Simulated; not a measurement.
Program: an electronic-structure code.

The input (input.yaml):

```yaml
crystal:
  lattice:
    - [-4.1043, -4.1043, 0.0]
    - [4.1043, -4.1043, 0.0]
    - [0.0, 0.0, 5.2834]
  atoms:
    - { symbol: Si, position: [0.0075804, 0.5070188, 0.2509589] }
    - { symbol: O, position: [0.2008742, 0.4995438, 0.0137062] }
    - { symbol: O, position: [0.0023476, 0.2046367, 0.2548414] }
    - { symbol: O, position: [0.8122147, 0.5047206, 0.0015314] }
    - { symbol: O, position: [-0.0156614, 0.8105638, 0.2583718] }
    - { symbol: Sb, position: [0.4901492, 0.5063902, 0.4997284] }
    - { symbol: Si, position: [-0.0044621, 0.4955677, 0.7615704] }
    - { symbol: O, position: [0.1957096, 0.499419, 0.5051621] }
    - { symbol: O, position: [0.0071114, 0.1916883, 0.7553878] }
    - { symbol: O, position: [0.7974628, 0.5045206, 0.4999635] }
    - { symbol: O, position: [0.0038348, 0.8046907, 0.7519841] }
    - { symbol: Si, position: [0.0073443, -0.000173, 0.0025793] }
    - { symbol: Si, position: [0.4939317, 0.0003154, 0.2432344] }
    - { symbol: O, position: [0.6979322, 0.0057061, 0.0017679] }
    - { symbol: O, position: [0.5015662, 0.6964951, 0.2547102] }
    - { symbol: O, position: [0.309322, 0.0008426, -0.002946] }
    - { symbol: O, position: [0.5013602, 0.2978828, 0.2463559] }
    - { symbol: Si, position: [-0.0119041, 0.0045996, 0.5008173] }
    - { symbol: Si, position: [0.5042783, 0.0056821, 0.7418195] }
    - { symbol: O, position: [0.6961348, -0.0001992, 0.4963009] }
    - { symbol: O, position: [0.5008392, 0.7000366, 0.7498605] }
    - { symbol: O, position: [0.3022326, 0.0006185, 0.5084396] }
    - { symbol: O, position: [0.4963447, 0.3081678, 0.7446075] }
total_charge: 1
basis:
  ecutwfc: 420.0
kpoints:
  mp_grid: { grid: [2, 2, 2] }
hamiltonian:
  xc: lda
  pseudopotentials: { kind: paw, paw: { folder: soft_1 } }
scf:
  occupations: { method: fermi_dirac, width: 0.02 }
  lower_state_search: "off"
  max_iter: 2
neb:
  images: 3
  f_tol: 0.05
  max_iterations: 8
  order_check: false
  final_atoms:
    - { symbol: Si, position: [0.0, 0.5, 0.25] }
    - { symbol: O, position: [0.1947, 0.5, 0.0] }
    - { symbol: O, position: [0.0, 0.1947, 0.25] }
    - { symbol: O, position: [0.8053, 0.5, 0.0] }
    - { symbol: O, position: [0.0, 0.8053, 0.25] }
    - { symbol: Sb, position: [0.5, 0.5, 0.0] }
    - { symbol: Si, position: [0.0, 0.5, 0.75] }
    - { symbol: O, position: [0.1947, 0.5, 0.5] }
    - { symbol: O, position: [0.0, 0.1947, 0.75] }
    - { symbol: O, position: [0.8053, 0.5, 0.5] }
    - { symbol: O, position: [0.0, 0.8053, 0.75] }
    - { symbol: Si, position: [0.0, 0.0, 0.0] }
    - { symbol: Si, position: [0.5, 0.0, 0.25] }
    - { symbol: O, position: [0.6947, 0.0, 0.0] }
    - { symbol: O, position: [0.5, 0.6947, 0.25] }
    - { symbol: O, position: [0.3053, 0.0, 0.0] }
    - { symbol: O, position: [0.5, 0.3053, 0.25] }
    - { symbol: Si, position: [0.0, 0.0, 0.5] }
    - { symbol: Si, position: [0.5, 0.0, 0.75] }
    - { symbol: O, position: [0.6947, 0.0, 0.5] }
    - { symbol: O, position: [0.5, 0.6947, 0.75] }
    - { symbol: O, position: [0.3053, 0.0, 0.5] }
    - { symbol: O, position: [0.5, 0.3053, 0.75] }
```

Launched with:

```bash
$ dft run input.yaml --threads 1 --pin off --max-ram 3072MiB --backend cpu --events-out ev --progress --plain --runs-dir out
```

**Question.** Does this input run?

**Answer.** The run did not converge.

```
[...]
Error: did not converge after 2 iterations: dr2 = 6.71e0 (threshold 1.00e-7), under the density mixer `msr1`, which `scf.mixing.algorithm: auto` chose by the deck's other keys (type `scf.mixing.algorithm: msr1` to keep it); raise `scf.max_iter`, which need not help a stalled SCF, or adjust the mixing (`scf.mixing`) or, under a smearing, its width (`scf.occupations.width`, in either direction: another width is another result) — the other mixer that `auto` picks from is left to try …
```

Time and hardware: the run behind this (23 atoms in its input, 2 SCF iterations) lasted 2.3 s of wall time on one thread of Intel Xeon 6975P-C (Granite Rapids), with a peak memory of 0.47 GiB. The host was shared, and the program was a development build.
